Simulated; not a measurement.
# BaTiO3: interstitial O, part 2 of 4

What does interstitial O do to the electrons of BaTiO3 (Amm2 host)? The defect is relaxed in a supercell and its densities are compared with the perfect crystal's.

DFT PBE, scalar-relativistic, plane waves, PAW.

## (3) Relaxing the defect cell

Atoms within 3.2 Å of the site are nudged at random by about 0.03 Å, and the nearest get small starting moments, so that symmetry and spin can break.

input.yaml reads:

```yaml
crystal:
  lattice:
    - [7.971, 0.0, 0.0]
    - [0.0, 5.6738, 5.6903]
    - [0.0, -5.6738, 5.6903]
  atoms:
    - { symbol: Ba, position: [0.0, 0.0, 0.0] }
    - { symbol: Ba, position: [-0.0001092306, -0.000664755, 0.5004866265], spin: 0.5 }
    - { symbol: Ba, position: [0.0, 0.5, 0.0] }
    - { symbol: Ba, position: [-0.004953694, 0.4997160063, 0.501839356], spin: 0.5 }
    - { symbol: Ba, position: [0.5, 0.0, 0.0] }
    - { symbol: Ba, position: [0.5, 0.0, 0.5] }
    - { symbol: Ba, position: [0.5, 0.5, 0.0] }
    - { symbol: Ba, position: [0.5, 0.5, 0.5] }
    - { symbol: Ti, position: [0.25, 0.2562, 0.2562] }
    - { symbol: Ti, position: [0.25, 0.2562, 0.7562] }
    - { symbol: Ti, position: [0.2538881154, 0.7607931452, 0.2547370653] }
    - { symbol: Ti, position: [0.24856586, 0.7526602752, 0.7563378728] }
    - { symbol: Ti, position: [0.75, 0.2562, 0.2562] }
    - { symbol: Ti, position: [0.75, 0.2562, 0.7562] }
    - { symbol: Ti, position: [0.7557164299, 0.7577265932, 0.2598869376] }
    - { symbol: Ti, position: [0.7496368914, 0.7535291029, 0.7581992832] }
    - { symbol: O, position: [0.0, 0.2437, 0.2437] }
    - { symbol: O, position: [0.0, 0.2437, 0.7437] }
    - { symbol: O, position: [-0.0005900339, 0.7405625245, 0.2478052403], spin: 0.5 }
    - { symbol: O, position: [-0.0002462601, 0.744416784, 0.7404919091], spin: 0.5 }
    - { symbol: O, position: [0.5, 0.2437, 0.2437] }
    - { symbol: O, position: [0.5, 0.2437, 0.7437] }
    - { symbol: O, position: [0.5, 0.7437, 0.2437] }
    - { symbol: O, position: [0.5, 0.7437, 0.7437] }
    - { symbol: O, position: [0.25, 0.25262, 0.49592] }
    - { symbol: O, position: [0.25, 0.25262, 0.99592] }
    - { symbol: O, position: [0.2481593272, 0.7588667801, 0.5000291791], spin: 0.5 }
    - { symbol: O, position: [0.25, 0.75262, 0.99592] }
    - { symbol: O, position: [0.75, 0.25262, 0.49592] }
    - { symbol: O, position: [0.75, 0.25262, 0.99592] }
    - { symbol: O, position: [0.7484910679, 0.7517805555, 0.5000543781], spin: 0.5 }
    - { symbol: O, position: [0.75, 0.75262, 0.99592] }
    - { symbol: O, position: [0.25, 0.49592, 0.25262] }
    - { symbol: O, position: [0.25, 0.49592, 0.75262] }
    - { symbol: O, position: [0.25, 0.99592, 0.25262] }
    - { symbol: O, position: [0.25, 0.99592, 0.75262] }
    - { symbol: O, position: [0.75, 0.49592, 0.25262] }
    - { symbol: O, position: [0.75, 0.49592, 0.75262] }
    - { symbol: O, position: [0.75, 0.99592, 0.25262] }
    - { symbol: O, position: [0.75, 0.99592, 0.75262] }
    - { symbol: O, position: [0.0062836482, 0.7458556994, 0.4994615484], spin: 0.5 }
magnetization:
  spin_polarized: true
basis:
  ecutwfc: 420
  fft_grid_basis: typed
kpoints:
  mp_grid: { grid: [2, 2, 2] }
hamiltonian:
  xc: pbe
  pseudopotentials: { kind: paw }
scf:
  occupations: { method: gaussian, width: 0.05 }
output:
  forces: true
  stress: false
  eigenvalues: false
  bader: false
  write_density: false
  volumetric_format: npy
  populations: true
relax:
  adjacent_minimum: "off"
  max_steps: 30
  f_tol: 0.05
```

Command:

```sh
$ dft run input.yaml --threads 4 --pin off --max-ram 10240MiB --backend cpu --events-out ev --progress --plain --runs-dir out
```

The program printed:

```text
settings of this run that can trade accuracy for cost: output.eigenvalues: false. Do not mix this run's numbers with those of runs without the same settings; the input reference describes each key
Warning: RAYON_NUM_THREADS=4 ignored (pool sized by the plan → 4); use --threads N
Engine: dft, x86_64-unknown-linux-gnu
[... 5 set-up lines as earlier in the session ...]
  parameter kappa = 0.804
  parameter beta = 0.06672455060314922
  exchange = pbe_x(kappa = kappa, mu = beta*pi^2/3)
  correlation = pbe_c(beta = beta)
Crystal: 41 atoms, lattice volume = 514.697 Å³
Basis set: ecut = 420 eV, 10019 PW (Γ), exchange–correlation on 108×108×108 points (8 copies of the dense FFT grid, shifted against one another)
Bands: 206, of which v1, the nominal top of the filled ones, is band 163 counted from 1 (162 counted from 0)
Symmetry: 1 space group operations
Space group: P1 (ITA 1), of the structure as read, at distance tolerance 8.0e-5 Å
Magnetic group: BNS 1.1 (UNI 1), of the structure as read, at distance tolerance 8.0e-5 Å
k-points: 8
Non-local potential: Ba, projectors of the file, l = 0: 3, l = 1: 2, l = 2: 2, l = 3: 2
Non-local potential: Ti, projectors of the file, l = 0: 3, l = 1: 2, l = 2: 3, l = 3: 1
Non-local potential: O, projectors of the file, l = 0: 2, l = 1: 2, l = 2: 1
PAW form: soft (Blöchl's): semilocal exchange-correlation on the pseudo side does not see the compensation charge
PAW one-centre angular grid: Ba, 194 points (default); XC on 64 Gauss nodes
PAW one-centre angular grid: Ti, 590 points (default); XC on 64 Gauss nodes
PAW one-centre angular grid: O, 110 points (default); XC on 64 Gauss nodes
Initial density: superposition of atomic densities (chi_scale 0.1, normalization cell, long waves kept (reshape's long-wave potential 0.16 eV rms))
Starting moments: Σ|m| = 3.5 μB on 7 of 41 sites
Initial wavefunctions: pseudopotential atomic-orbital guess
Functional: x = pbe(κ = 0.804, μ = 0.2195149727645171), c = pbe(β = 0.06672455060314922)
SCF iter   1: F=—  HF=-81836.891681 eV  |F-HF|=—  |Δ(HF+E_count)|=         —  Δρ=4.00e-2 (↑4.00e-2 ↓3.10e-2)  dr2=4.14e1  dr2_m=5.55e-1  M=0.695 μB ∫|m|=1.012 μB  β_m=0.30  ethr=3.10e-3  ⟨swp⟩=6.1  Hψ=14003  notcnv=0  defer=60
Mixer restart at iter 1: flushing history
preconditioner: auto → Kerker (q_TF=auto, 2.528 Å⁻¹)  [metal: Δε(μ)=0.003 eV  Ē_g=11.438 eV  σ=0.050 eV  W_gap=0.04  n_scr=146 (ndim 8)  ℏωp=25.7 eV  f_vac=0.000  D(μ)=12.39/eV (n_scr^D=80)]
spin=Collinear: Kerker preconditioning applied to the charge; magnetization (m = ρ↑ − ρ↓) channel mixes plain (no charge-response kernel on spin).
SCF iter   2: F=—  HF=-81831.931197 eV  |F-HF|=—  |Δ(HF+E_count)|=    4.96e0  Δρ=2.30e-2 (↑2.30e-2 ↓2.21e-2)  dr2=1.99e1  dr2_m=2.82e-1  M=1.005 μB ∫|m|=1.197 μB  β_m=0.54  ethr=3.10e-3  ⟨swp⟩=2.8  Hψ=5904  notcnv=0  defer=563
SCF iter   3: F=—  HF=-81832.165407 eV  |F-HF|=—  |Δ(HF+E_count)|=   2.34e-1  Δρ=1.66e-2 (↑1.66e-2 ↓1.04e-2)  dr2=3.04e0  dr2_m=3.98e-1  M=1.998 μB ∫|m|=2.064 μB  β_m=0.77  ethr=3.10e-3  ⟨swp⟩=3.0  Hψ=5631  notcnv=0  defer=535
SCF iter   4: F=—  HF=-81833.684025 eV  |F-HF|=—  |Δ(HF+E_count)|=    1.52e0  Δρ=7.61e-3 (↑7.61e-3 ↓7.35e-3)  dr2=1.41e0  dr2_m=2.35e-3  M=2.000 μB ∫|m|=2.119 μB  β_m=0.70  ethr=9.33e-4  ⟨swp⟩=3.8  Hψ=6509  notcnv=0  defer=574
SCF iter   5: F=—  HF=-81833.443408 eV  |F-HF|=—  |Δ(HF+E_count)|=   2.41e-1  Δρ=4.17e-3 (↑4.17e-3 ↓3.55e-3)  dr2=3.22e-1  dr2_m=5.61e-3  M=2.000 μB ∫|m|=2.131 μB  β_m=0.68  ethr=4.34e-4  ⟨swp⟩=3.4  Hψ=6302  notcnv=0  defer=572
SCF iter   6: F=—  HF=-81833.430152 eV  |F-HF|=—  |Δ(HF+E_count)|=   1.33e-2  Δρ=1.75e-3 (↑1.75e-3 ↓1.56e-3)  dr2=7.39e-2  dr2_m=1.78e-3  M=2.000 μB ∫|m|=2.127 μB  β_m=0.76  ethr=9.87e-5  ⟨swp⟩=2.5  Hψ=5318  notcnv=0  defer=572
SCF iter   7: F=—  HF=-81833.439986 eV  |F-HF|=—  |Δ(HF+E_count)|=         —  Δρ=7.05e-4 (↑7.05e-4 ↓6.76e-4)  dr2=1.98e-2  dr2_m=2.12e-4  M=2.000 μB ∫|m|=2.123 μB  β_m=0.76  ethr=2.27e-5  ⟨swp⟩=2.4  Hψ=6248  notcnv=0  defer=563
Mixer restart at iter 7: flushing history
SCF iter   8: F=—  HF=-81833.445299 eV  |F-HF|=—  |Δ(HF+E_count)|=   5.31e-3  Δρ=5.07e-4 (↑5.07e-4 ↓5.00e-4)  dr2=1.29e-2  dr2_m=3.10e-5  M=2.000 μB ∫|m|=2.122 μB  β_m=0.75  ethr=6.08e-6  ⟨swp⟩=2.0  Hψ=5449  notcnv=0  defer=561
SCF iter   9: F=—  HF=-81833.444313 eV  |F-HF|=—  |Δ(HF+E_count)|=   9.86e-4  Δρ=3.82e-4 (↑3.82e-4 ↓3.81e-4)  dr2=8.27e-3  dr2_m=6.60e-6  M=2.000 μB ∫|m|=2.121 μB  β_m=0.74  ethr=3.97e-6  ⟨swp⟩=2.0  Hψ=5538  notcnv=0  defer=566
SCF iter  10: F=—  HF=-81833.442746 eV  |F-HF|=—  |Δ(HF+E_count)|=   1.57e-3  Δρ=1.56e-4 (↑1.56e-4 ↓1.51e-4)  dr2=1.52e-3  dr2_m=5.79e-6  M=2.000 μB ∫|m|=2.121 μB  β_m=0.75  ethr=2.54e-6  ⟨swp⟩=2.0  Hψ=4452  notcnv=0  defer=564
SCF iter  11: F=—  HF=-81833.442587 eV  |F-HF|=—  |Δ(HF+E_count)|=   1.60e-4  Δρ=1.16e-4 (↑1.16e-4 ↓1.10e-4)  dr2=4.94e-4  dr2_m=4.54e-6  M=2.000 μB ∫|m|=2.121 μB  β_m=0.74  ethr=4.68e-7  ⟨swp⟩=2.2  Hψ=5256  notcnv=0  defer=567
SCF iter  12: F=—  HF=-81833.442542 eV  |F-HF|=—  |Δ(HF+E_count)|=   4.47e-5  Δρ=5.28e-5 (↑5.28e-5 ↓5.27e-5)  dr2=9.10e-5  dr2_m=2.40e-7  M=2.000 μB ∫|m|=2.121 μB  β_m=0.73  ethr=1.52e-7  ⟨swp⟩=2.0  Hψ=5540  notcnv=0  defer=567
SCF iter  13: F=-81833.442511 eV  HF=-81833.442534 eV  |F-HF|=2.22e-5  |Δ(HF+E_count)|=   8.37e-6  Δρ=2.62e-5 (↑2.62e-5 ↓2.57e-5)  dr2=2.81e-5  dr2_m=6.92e-8  M=2.000 μB ∫|m|=2.121 μB  ethr=1.92e-8  ⟨swp⟩=2.9  Hψ=10970  notcnv=0
SCF 1 converged in 13 iterations: F = -81833.442511 eV  dr2 = 2.81e-5
relax step   1: F+E_penalty+E_count = -81833.44251148 eV  Δ(F+E_penalty+E_count) = +0.000e0 eV  max|allowed force component| = 6.096e0 eV/Å  Δτ_max = 0.0000 Å  (13 SCF iters, dr2 threshold 6.25e-5 eV, accepted)
[... from here on, the SCF cycles and remarks between the steps are left out, and one step in 2 is shown ...]
relax step   2: F+E_penalty+E_count = -81835.75337788 eV  Δ(F+E_penalty+E_count) = -2.311e0 eV  max|allowed force component| = 1.523e0 eV/Å  Δτ_max = 0.1943 Å  (8 SCF iters, dr2 threshold 1.00e-4 eV, accepted)
relax step   4: F+E_penalty+E_count = -81836.88271571 eV  Δ(F+E_penalty+E_count) = -2.646e-1 eV  max|allowed force component| = 3.093e-1 eV/Å  Δτ_max = 0.2000 Å  (8 SCF iters, dr2 threshold 3.12e-5 eV, accepted)
relax step   6: F+E_penalty+E_count = -81838.09204074 eV  Δ(F+E_penalty+E_count) = -8.296e-1 eV  max|allowed force component| = 2.573e0 eV/Å  Δτ_max = 0.1949 Å  (9 SCF iters, dr2 threshold 1.00e-4 eV, accepted)
relax step   8: F+E_penalty+E_count = -81838.92432055 eV  Δ(F+E_penalty+E_count) = -2.682e-1 eV  max|allowed force component| = 1.062e0 eV/Å  Δτ_max = 0.1518 Å  (7 SCF iters, dr2 threshold 1.00e-4 eV, accepted)
relax step  10: F+E_penalty+E_count = -81839.27500628 eV  Δ(F+E_penalty+E_count) = -1.606e-1 eV  max|allowed force component| = 1.733e0 eV/Å  Δτ_max = 0.1839 Å  (8 SCF iters, dr2 threshold 1.00e-4 eV, accepted)
relax step  12: F+E_penalty+E_count = -81839.48403717 eV  Δ(F+E_penalty+E_count) = -8.140e-2 eV  max|allowed force component| = 2.266e-1 eV/Å  Δτ_max = 0.2000 Å  (8 SCF iters, dr2 threshold 1.00e-4 eV, accepted)
relax step  14: F+E_penalty+E_count = -81839.53813746 eV  Δ(F+E_penalty+E_count) = +2.316e-2 eV  max|allowed force component| = 9.001e-1 eV/Å  Δτ_max = 0.0789 Å  (9 SCF iters, dr2 threshold 2.53e-6 eV, rejected (line search))
relax step  16: F+E_penalty+E_count = -81839.59183927 eV  Δ(F+E_penalty+E_count) = -1.660e-2 eV  max|allowed force component| = 7.075e-2 eV/Å  Δτ_max = 0.1000 Å  (8 SCF iters, dr2 threshold 5.05e-6 eV, accepted)
relax step  18: F+E_penalty+E_count = -81839.59722791 eV  Δ(F+E_penalty+E_count) = -5.389e-3 eV  max|allowed force component| = 2.079e-1 eV/Å  Δτ_max = 0.0741 Å  (11 SCF iters, accepted)
relax step  20: F+E_penalty+E_count = -81839.59928575 eV  Δ(F+E_penalty+E_count) = -5.816e-4 eV  max|allowed force component| = 3.626e-2 eV/Å  Δτ_max = 0.0087 Å  (5 SCF iters, dr2 threshold 8.72e-6 eV, accepted)
relax step  21: F+E_penalty+E_count = -81839.59928755 eV  Δ(F+E_penalty+E_count) = -1.800e-6 eV  max|allowed force component| = 3.701e-2 eV/Å  Δτ_max = 0.0000 Å  (4 SCF iters, accepted)
SCF converged after 4 iterations
Magnetization: 0.0000 μB (163.0000 up, 163.0000 down)
Absolute magnetization: 0.0000 μB (∫|ρ↑−ρ↓|, with the PAW one-centre terms)
Spin contamination: 0.0000 ħ² per cell (⟨S²⟩ above its minimum at these occupations)
Per-site moments (μB) at R_I (Å): [(1.449258738995966e-9, 1.1392136611694696), (6.137121095896028e-9, 1.0757230802932092), (1.9082663975897807e-9, 1.1317466803009106), (1.2732543439026681e-8, 1.0564752189425632), (1.8231131707358834e-9, 1.1145811072518244), (-1.086545410247775e-8, 1.0450913536441213), (-1.2601242612829012e-9, 1.0908246588191965), (-1.2514333172265146e-8, 1.026705143503982), (-4.86582314978112e-8, 0.764632427167135), (1.7298953664782688e-8, 0.7627903008476598), (-2.560288066791096e-7, 0.7656962043519403), (1.4577060346015783e-7, 0.7653611289313015), (-7.032084754845976e-8, 0.7719569899012195), (6.046905297835456e-9, 0.7733536944323331), (1.4868213648880946e-8, 0.7566899335822146), (8.528304402460067e-8, 0.7624056669819256), (1.2321532452425552e-7, 0.7861871445119685), (-8.666096152162741e-9, 0.7869822504127291), (1.874070236497653e-8, 0.7742486857943454), (-3.6941960674876456e-7, 0.7679360101483317), (1.3067402096012746e-8, 0.793731000891528), (-1.3704615223555134e-9, 0.7929712214172312), (3.23356082853328e-8, 0.7566899335822146), (-8.997027025126388e-8, 0.7660643962662796), (5.099741499188292e-8, 0.7790891053586874), (-2.1186984222520697e-9, 0.7722087057728245), (8.26390394577127e-7, 0.5970263672980227), (2.787204622289492e-9, 0.7766702886234506), (9.207535204478467e-8, 0.782326364914772), (3.400537214217635e-9, 0.7733536944323331), (-8.067042261483189e-8, 0.7775423309945084), (-2.1658997498196825e-8, 0.7624056669819256), (4.103724382029392e-8, 0.764632427167135), (-4.8350857547873515e-8, 0.7627903008476598), (3.5340576582314415e-8, 0.7656962043519403), (-7.00705521884819e-8, 0.7653611289313015), (4.576179107235153e-8, 0.7719569899012195), (-3.494861388759501e-8, 0.7756241071930442), (3.721528180395012e-8, 0.7834071346343684), (-2.195806394812144e-8, 0.7836152490280176), (-4.7500549752440015e-7, 0.5970263672980227)]
Free energy (F): -81839.599288 eV
Harris-Foulkes:  -81839.599288 eV  (|F-HF|=1.81e-8)
Internal energy: -81839.599288 eV  (E = F + TS)
E sigma→0 (E₀):  -81839.599288 eV
Fermi energy:    11.587072 eV
--- Per-component energies (eV) ---
  E_band       = -1072.273648
  E_kinetic    = 7964.437588
  E_local      = -17221.713418  (includes V_loc(G=0)·N_el)
  E_nonlocal   = 1682.469397
  E_hartree    = 6744.378890
  E_xc         = -4011.766584
  E_vxc        = -4471.714597  (∫ρ·V_xc dr)
  E_paw        = -54119.489615  (= ΣΔE_a)
  E_vpaw       = -2514.571416  (= ΣTr[D̂ρ^β])
  E_aug_tail   = 0.061160  (compensation charges beyond the density's cutoff)
  E_ewald      = -22877.976705
  E_smearing   = -0.000000  (= −TS)
  E_closure    = 0.000000  (closes the sum)
  Σ components = -81839.599288   (vs F -81839.599288, Δ=0.00e0)
--- Forces (eV/Å), atoms counted from 1 ---
  atom   1  Ba    -0.01965595    -0.02038108     0.02422205
  atom   2  Ba    -0.00400194     0.03596061    -0.00100443
  atom   3  Ba    -0.00907356    -0.02668114     0.02640593
  atom   4  Ba    -0.00235704     0.00760733    -0.03700912
  atom   5  Ba     0.02500039    -0.01022013     0.01349752
  atom   6  Ba     0.00346206     0.01490038    -0.00559348
  atom   7  Ba     0.00884043    -0.00391500     0.00452453
  atom   8  Ba    -0.00190675    -0.00005434    -0.01255935
  atom   9  Ti    -0.02565220    -0.01382453     0.01957276
  atom  10  Ti     0.01068735     0.01017973    -0.00754807
  atom  11  Ti     0.00504281    -0.03463224     0.02523781
  atom  12  Ti    -0.01831584     0.02067895    -0.03203766
  atom  13  Ti     0.02636274    -0.02409876     0.01543312
  atom  14  Ti    -0.01376476     0.00321823    -0.00408619
  atom  15  Ti    -0.00018494     0.02771592    -0.00519320
  atom  16  Ti    -0.02332230    -0.00612116     0.02377694
  atom  17  O     -0.00182606     0.00737712    -0.00977158
  atom  18  O      0.01293814    -0.00501341     0.00610115
  atom  19  O      0.02496378    -0.00020819     0.00289323
  atom  20  O      0.00320560    -0.00706384     0.00237413
  atom  21  O     -0.00052097     0.00192375    -0.00302132
  atom  22  O     -0.01537187    -0.00186159    -0.00224813
  atom  23  O      0.00277972     0.02128052    -0.02392152
  atom  24  O     -0.01394340     0.00058215     0.00090563
  atom  25  O      0.00781878    -0.01034411     0.01236164
  atom  26  O     -0.00265415     0.01533217    -0.02029496
  atom  27  O     -0.03504232     0.00305989    -0.00217647
  atom  28  O      0.00541791     0.00691526    -0.01035588
  atom  29  O     -0.00668898    -0.00910680     0.00882104
  atom  30  O      0.00298758     0.01006038    -0.01146569
  atom  31  O      0.00712170    -0.02246680     0.01514306
  atom  32  O      0.00213170     0.01579863    -0.01967815
  atom  33  O      0.00137850     0.01351822     0.00331915
  atom  34  O     -0.00079672    -0.00681042     0.00317206
  atom  35  O     -0.00212048    -0.00160653    -0.01061345
  atom  36  O      0.00246032    -0.00066500     0.00477570
  atom  37  O     -0.00001408     0.00704958    -0.00005009
  atom  38  O      0.00691223     0.00521480     0.00611882
  atom  39  O      0.00062418    -0.00274883    -0.00825083
  atom  40  O      0.00279278    -0.00988541    -0.00518355
  atom  41  O      0.03424930    -0.01066662     0.01337518
  max |Σ_I F_I| component: 3.63e-5 eV/Å
--- Relaxed structure (21 steps of the walk, 19 accepted, 0 SCFs on fresh bases) ---
  F+E_penalty+E_count = -81839.59928755 eV   max|allowed force component| = 3.701e-2 eV/Å
  atoms:
    - { symbol: Ba, position: [-0.00929184559907822, 0.005915208819516399, 0.002211690618919633] }
    - { symbol: Ba, position: [-0.01083827946505277, 0.008499150071837602, 0.5044183544194041] }
    - { symbol: Ba, position: [-0.008173214261279064, 0.5015160093262484, 0.002312307188996582] }
    - { symbol: Ba, position: [-0.012135599614537912, 0.49528865667213434, 0.5046317506153386] }
    - { symbol: Ba, position: [0.4969781157927656, 0.005796938073709485, 0.0049014011813850065] }
    - { symbol: Ba, position: [0.4995180165459222, 0.013401366885868071, 0.5041079144016523] }
    - { symbol: Ba, position: [0.4972895499175991, 0.5013601241234813, 0.004400802861626141] }
    - { symbol: Ba, position: [0.5037217171936196, 0.4887357325171293, 0.5057038360256941] }
    - { symbol: Ti, position: [0.2486313353300894, 0.2617013196038543, 0.2603556521735561] }
    - { symbol: Ti, position: [0.249387526618509, 0.2613812754629583, 0.7635581244949632] }
    - { symbol: Ti, position: [0.228802984047321, 0.7622537304663648, 0.23726754902162311] }
    - { symbol: Ti, position: [0.25340990680601394, 0.7634103099812124, 0.7681327337683124] }
    - { symbol: Ti, position: [0.7512282454353855, 0.258015863707062, 0.25787372635608974] }
    - { symbol: Ti, position: [0.7494624250052779, 0.25756250737498126, 0.7623336750730596] }
    - { symbol: Ti, position: [0.7352752385316939, 0.7600718067185093, 0.2590277013448383] }
    - { symbol: Ti, position: [0.7521680983215511, 0.7595551603593479, 0.7608746995167873] }
    - { symbol: O, position: [-0.010204092469187803, 0.2465228378133554, 0.2469250928696475] }
    - { symbol: O, position: [-0.011871359655339479, 0.24571627665736517, 0.7489544218431949] }
    - { symbol: O, position: [-0.00600287454342925, 0.745036796495285, 0.24091582165381997] }
    - { symbol: O, position: [-0.014670621543269131, 0.7469178183286341, 0.7563410638779996] }
    - { symbol: O, position: [0.4891840975164291, 0.24611342874502376, 0.2478062951634711] }
    - { symbol: O, position: [0.4896284710162787, 0.24633113719426175, 0.7490108821250712] }
    - { symbol: O, position: [0.5086463584010756, 0.7480150780533578, 0.22124619537959456] }
    - { symbol: O, position: [0.4852532942930989, 0.7455228003688907, 0.7539605042697293] }
    - { symbol: O, position: [0.24010434401818284, 0.2454135491536537, 0.49472579365584296] }
    - { symbol: O, position: [0.2409302479796061, 0.24731087937777235, 0.9959870771559642] }
    - { symbol: O, position: [0.3411878575850775, 0.746491555029071, 0.44571707443114417] }
    - { symbol: O, position: [0.24078490413370815, 0.7445959062537348, 1.0014055423675765] }
    - { symbol: O, position: [0.743593648658204, 0.24649617177702865, 0.49352132403413385] }
    - { symbol: O, position: [0.7413465788967802, 0.24663284381508788, 0.9952803681431893] }
    - { symbol: O, position: [0.7402689195036987, 0.746481664343008, 0.493194609532433] }
    - { symbol: O, position: [0.7460878053209485, 0.746880603661288, 0.990490132559312] }
    - { symbol: O, position: [0.23981463355248742, 0.4919305189872685, 0.24822750215053702] }
    - { symbol: O, position: [0.24194159406710608, 0.4911535779664711, 0.7525303651919386] }
    - { symbol: O, position: [0.23777503675155495, 0.9929344592974179, 0.24488355382441657] }
    - { symbol: O, position: [0.24298149261825405, 0.993817729696105, 0.7565009688242643] }
    - { symbol: O, position: [0.7447240587784668, 0.4906080286833927, 0.2473536182153283] }
    - { symbol: O, position: [0.7405628363258613, 0.49101404234703505, 0.748365430047998] }
    - { symbol: O, position: [0.7459705634554133, 0.9959309632039653, 0.2475508502993936] }
    - { symbol: O, position: [0.7394158684814913, 0.9952842677720347, 0.7475402590496495] }
    - { symbol: O, position: [0.18195423765170105, 0.747704616115276, 0.532262730672104] }
--- Löwdin populations: 41 sites ---
  site symbol       q [e]    m [muB]
     0     Ba      8.2211     0.0000
     1     Ba      8.2241     0.0000
     2     Ba      8.2221     0.0000
     3     Ba      8.2240     0.0000
     4     Ba      8.2217     0.0000
     5     Ba      8.2224    -0.0000
     6     Ba      8.2227     0.0000
     7     Ba      8.2218    -0.0000
     8     Ti     10.8095    -0.0000
     9     Ti     10.8139     0.0000
    10     Ti     10.8107    -0.0000
    11     Ti     10.8063     0.0000
    12     Ti     10.8187    -0.0000
    13     Ti     10.8203     0.0000
    14     Ti     10.8165     0.0000
    15     Ti     10.8168     0.0000
    16      O      6.8694     0.0000
    17      O      6.8809    -0.0000
    18      O      6.8543     0.0000
    19      O      6.8447    -0.0000
    20      O      6.8949     0.0000
    21      O      6.8893    -0.0000
    22      O      6.8274     0.0000
    23      O      6.8405    -0.0000
    24      O      6.8844     0.0000
    25      O      6.8584    -0.0000
    26      O      6.4560     0.0000
    27      O      6.7925     0.0000
    28      O      6.9054     0.0000
    29      O      6.8660     0.0000
    30      O      6.8798    -0.0000
    31      O      6.8480    -0.0000
    32      O      6.8514     0.0000
    33      O      6.8517    -0.0000
    34      O      6.8556     0.0000
    35      O      6.8541    -0.0000
    36      O      6.8727     0.0000
    37      O      6.8801    -0.0000
    38      O      6.8853     0.0000
    39      O      6.8850    -0.0000
    40      O      6.5086    -0.0000
  spilling = 0.008807 (of n_electrons = 326.000000)
settings of this run that can trade accuracy for cost: output.eigenvalues: false. Do not mix this run's numbers with those of runs without the same settings; the input reference describes each key
```

Wall time 9.8 min (4 threads of Intel Xeon Platinum 8259CL at 2.50GHz (Skylake/Cascade Lake), shared host); peak memory 3.2 GiB.

```tsv
step	energy from step 1 (eV)	largest force component (eV/Å)
1	0.000	6.096
2	-2.311	1.523
3	-3.176	0.706
4	-3.440	0.309
5	-3.820	2.387
6	-4.650	2.573
7	-5.214	1.291
8	-5.482	1.062
9	-5.672	0.792
10	-5.832	1.733
11	-5.960	0.801
12	-6.042	0.227
13	-6.119	0.178
14	-6.096	0.900
15	-6.133	0.112
16	-6.149	0.071
17	-6.144	0.191
18	-6.155	0.208
19	-6.156	0.139
20	-6.157	0.036
21	-6.157	0.037
```

(Continued in part 3 of 4.)
